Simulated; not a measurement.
# Sb: response to strain

Sb is deformed so: equal xx and yy strain of +3 %. What stress and forces result, by LAPW, PAW and all-electron datasets made for the crystal?

Method: DFT PBEsol, scalar-relativistic.

## 1. Starting point

The structure is cubic, space group Fm-3m (No. 225). Conventional cell: a = 4.610 Å, b = 4.610 Å, c = 4.610 Å, α = 90.00°, β = 90.00°, γ = 90.00°. Sb (site symmetry m-3m) is surrounded by 12 Sb at 3.26 Å.

As a file:

```
Sb
1.0
     0.00000    2.30500    2.30500
     2.30500    0.00000    2.30500
     2.30500    2.30500    0.00000
Sb
1
Direct
  0.00000 0.00000 0.00000
```

## 2. The deformed structure

Space group Fm-3m before, I4/mmm after.

## 3. All-electron LAPW

input.yaml

```yaml
crystal:
  lattice:
    - [0.0, 2.37415, 2.305]
    - [2.37415, 0.0, 2.305]
    - [2.37415, 2.37415, 0.0]
  atoms:
    - { symbol: Sb, position: [0.0, 0.0, 0.0] }
kpoints:
  mp_grid: { grid: [12, 12, 12] }
  band_path:
    path:
      - [0.0, 0.0, 0.0]
      - [0.0, 0.5, 0.5]
      - [0.25, 0.75, 0.5]
      - [0.0, 0.5, 0.0]
      - [0.0, 0.0, 0.0]
      - [0.5, 0.5, 0.0]
      - [0.3826125, 0.6173875, 0.0]
      - [-0.3826125, 0.3826125, 0.0]
      - [0.0, 0.0, 0.0]
    npoints: 5
scf:
  occupations: { method: fermi_dirac, width: 0.05 }
hamiltonian:
  xc: pbesol
  pseudopotentials: { kind: all_electron, lapw: { basis_error: 0.001 } }
output:
  forces: true
  stress: true
  eigenvalues: true
```

Run with:

```
$ dft run input.yaml --threads 1 --pin off --max-ram 3072MiB --backend cpu --events-out ev --progress --plain --runs-dir out
```

What it wrote (excerpt; [...] marks lines left out):

```text
LAPW: plane waves up to 6.524 Å⁻¹, error target 1.0e-3 eV per atom; small_component_spin mean_spin; Sb in spheres of 1.655 Å, 23 of its electrons in bands, Dirac shells []
[...]
Pseudopotentials: kind: all_electron
Pseudopotential: Sb, LAPW, valence charge 23, Koelling and Harmon's equation, gaussian nucleus
Functional definition: PBEsol
[...]
Crystal: 1 atoms, lattice volume = 25.985 Å³
Basis set: ecut = 162.15563761863157 eV, 129 PW (Γ), exchange–correlation at level 2
Bands: 16, of which v1, the nominal top of the filled ones, is band 12 counted from 1 (11 counted from 0)
Symmetry: 16 space group operations
Space group: I4/mmm (ITA 139), of the structure as read, at distance tolerance 3.0e-5 Å
k-points: 163 of 1728
[...]
SCF iter   1: F=—  HF=-176291.556512 eV  |F-HF|=—  |Δ(HF+E_count)|=         —  Δρ=4.68e-3  dr2=3.69e-3  ethr=1.58e-5  ⟨swp⟩=3.9  Hψ=19095  notcnv=0
[...]
SCF iter   7: F=-176291.545805 eV  HF=-176291.545805 eV  |F-HF|=2.85e-9  |Δ(HF+E_count)|=   2.23e-8  Δρ=9.60e-6  dr2=3.60e-8  ethr=1.53e-9  ⟨swp⟩=2.0  Hψ=7309  notcnv=0
[...]
NSCF: frozen V_eff on 41 k-points
SCF converged after 7 iterations
Free energy (F): -176291.545805 eV
[...]
E sigma→0 (E₀):  -176291.542728 eV
Entropy (-TS):   -0.006154 eV (-6.154 meV/atom)
Fermi energy:    15.201713 eV
[...]
--- Forces (eV/Å), atoms counted from 1 ---
  atom   1  Sb     0.00000000     0.00000000    -0.00000000
[...]
--- Stress (GPa, compression-positive) ---
        0.870642       0.000000       0.000000
        0.000000       0.870642       0.000000
        0.000000       0.000000       0.394582
  P = ⅓ Tr σ = 0.7120 GPa (7.120 kbar)
--- Band table (eV; the first three rows and the last of 163) ---
  k-point 0: bands = ["-129.0984", "-82.1257", "-82.1257", "-82.1202", "-14.0716", "-14.0716", "-14.0638", "-14.0336", "-14.0173", "1.9505", "20.7259", "20.7513", "20.7513", "25.3472", "25.7943", "25.7943"]
[...]
```

Wall time 8 s (1 thread of Arm Neoverse V2, shared host); peak memory 0.29 GiB.

In short: pressure 0.71 GPa; no gap.

## 4. PAW on the default files

input.yaml

```yaml
crystal:
  lattice:
    - [0.0, 2.37415, 2.305]
    - [2.37415, 0.0, 2.305]
    - [2.37415, 2.37415, 0.0]
  atoms:
    - { symbol: Sb, position: [0.0, 0.0, 0.0] }
kpoints:
  mp_grid: { grid: [12, 12, 12] }
scf:
  occupations: { method: fermi_dirac, width: 0.05 }
hamiltonian:
  xc: pbesol
  pseudopotentials: { kind: paw }
output:
  forces: true
  stress: true
  eigenvalues: true
  efg: { contact_densities: true }
```

Run with:

```
$ dft run input.yaml --threads 1 --pin off --max-ram 3072MiB --backend cpu --events-out ev --progress --plain --runs-dir out
```

What it wrote (excerpt; [...] marks lines left out):

```text
Sb: output.efg is read without spin–orbit coupling, which moves field gradients at and beside such atoms by some per cent and up to a factor of two; PAW files take it under magnetization.noncollinear and magnetization.spin_orbit
[...]
Pseudopotentials: kind: paw
Pseudopotential: Sb, paw, valence charge 15, recommended cutoff 420 eV (normal)
[... 1 set-up line as earlier in the session ...]
[...]
Crystal: 1 atoms, lattice volume = 25.985 Å³
Basis set: ecut = 420 eV, 531 PW (Γ), exchange–correlation on 48×48×48 points (8 copies of the dense FFT grid, shifted against one another)
Bands: 12, of which v1, the nominal top of the filled ones, is band 8 counted from 1 (7 counted from 0)
[... 2 set-up lines as earlier in the session ...]
k-points: 163 of 1728
[...]
SCF converged after 6 iterations
Free energy (F): -6407.818405 eV
[...]
E sigma→0 (E₀):  -6407.815327 eV
Entropy (-TS):   -0.006154 eV (-6.154 meV/atom)
Fermi energy:    12.138147 eV
[...]
--- Forces (eV/Å), atoms counted from 1 ---
  atom   1  Sb    -0.00000000     0.00000000     0.00000000
[...]
--- Stress (GPa, compression-positive) ---
        0.860513       0.000000       0.000000
        0.000000       0.860513       0.000000
        0.000000      -0.000000       0.385259
  P = ⅓ Tr σ = 0.7021 GPa (7.021 kbar)
--- PAW observables at the nuclei: V_zz in 10²¹ V/m², potentials from the cell's mean, atoms counted from 1 ---
  atom   1  Sb V_zz =    -1.307867   η = 0.0000   by run symmetry: allowed
            electrostatic potential = -8412.167148 V   contact ρ = 1348221.236659 e/Å³
--- Band table (eV; the first three rows and the last of 163) ---
  k-point 0: bands = ["-17.1345", "-17.1345", "-17.1271", "-17.0970", "-17.0800", "-1.1143", "17.6649", "17.6901", "17.6901", "22.2882", "22.7165", "22.7165"]
[...]
```

Wall time 2.9 s (1 thread of Arm Neoverse V2, shared host); peak memory 0.35 GiB.

Result: pressure 0.70 GPa; no gap; Vzz Sb -1.31 (η = 0.00) (10²¹ V/m²).

## 5. Datasets made for this crystal

Changes to input.yaml since step 4:

```diff
@@ -13,3 +13,3 @@
   xc: pbesol
-  pseudopotentials: { kind: paw }
+  pseudopotentials: { kind: all_electron, datasets: crystal }
 output:
```

Run with:

```
$ dft run input.yaml --threads 1 --pin off --max-ram 3072MiB --backend cpu --events-out ev --progress --plain --runs-dir out
```

What it wrote (excerpt; [...] marks lines left out):

```text
[...]
Sb: output.efg is read without spin–orbit coupling, which moves field gradients at and beside such atoms by some per cent and up to a factor of two; PAW files take it under magnetization.noncollinear and magnetization.spin_orbit
[...]
[... 1 set-up line as earlier in the session ...]
Pseudopotential: Sb, paw, valence charge 15, recommended cutoff 160 eV (normal), Koelling and Harmon's equation, gaussian nucleus
[... 1 set-up line as earlier in the session ...]
[...]
Crystal: 1 atoms, lattice volume = 25.985 Å³
Basis set: ecut = 160 eV, 113 PW (Γ), exchange–correlation on 30×30×30 points (8 copies of the dense FFT grid, shifted against one another)
Bands: 7, of which v1, the nominal top of the filled ones, is band 3 counted from 1 (2 counted from 0)
[... 2 set-up lines as earlier in the session ...]
k-points: 163 of 1728
[...]
Fermi energy:    15.201686 eV
[...]
  The terms above E_closure are by the made datasets' own strengths, without shells solved beside the bands.
--- Forces (eV/Å), atoms counted from 1 ---
  atom   1  Sb    -0.00000000     0.00000000    -0.00000000
[...]
--- Stress (GPa, compression-positive) ---
        0.869890       0.000000       0.000000
        0.000000       0.869890       0.000000
        0.000000       0.000000       0.394869
  P = ⅓ Tr σ = 0.7115 GPa (7.115 kbar)
  It holds what live shells' own plane waves past their cutoff add
--- PAW observables at the nuclei: V_zz in 10²¹ V/m², potentials from the cell's mean, atoms counted from 1 ---
  atom   1  Sb V_zz =    -1.335326   η = 0.0000   by run symmetry: allowed
            electrostatic potential = -8410.208174 V   contact ρ = 1348093.065567 e/Å³
--- Band table (eV; the first three rows and the last of 163) ---
  k-point 0: bands = ["1.9505", "20.7258", "20.7513", "20.7513", "25.3470"]
[...]
```

It took 4.7 s on 1 thread of Arm Neoverse V2, shared host; peak memory 0.36 GiB.

Result: pressure 0.71 GPa; no gap; Vzz Sb -1.34 (η = 0.00) (10²¹ V/m²).

## 6. Side by side

Stress (GPa, compression positive):

```csv
method,xx,yy,zz,yz,xz,xy
LAPW,0.87,0.87,0.39,0.00,0.00,0.00
PAW,0.86,0.86,0.39,0.00,0.00,0.00
crystal datasets,0.87,0.87,0.39,0.00,0.00,0.00
```

| method | pressure (GPa) | Vzz Sb (10²¹ V/m²) | SCF cycles, all passes |
| --- | --- | --- | --- |
| LAPW | 0.71 | – | 7 |
| PAW | 0.70 | -1.31 | 6 |
| crystal datasets | 0.71 | -1.34 | 7 |

## 7. Results

```
                                 quantity                                           value
                                 pressure  LAPW 0.71, PAW 0.70, crystal datasets 0.71 GPa
largest shear or deviatoric stress (LAPW)                                        0.32 GPa
```

In words: The largest part of the stress beyond the pressure is 0.32 GPa in size, in the zz component. No run of the undeformed cell stands beside it, so the pressure holds what the given cell had before the change. PAW: stress within 0.01 GPa of LAPW. Crystal datasets: stress within 0.01 GPa of LAPW. Spin-orbit coupling is left out, though the cell holds Sb; in elements this heavy it can shift bands and gaps by tenths of an eV.
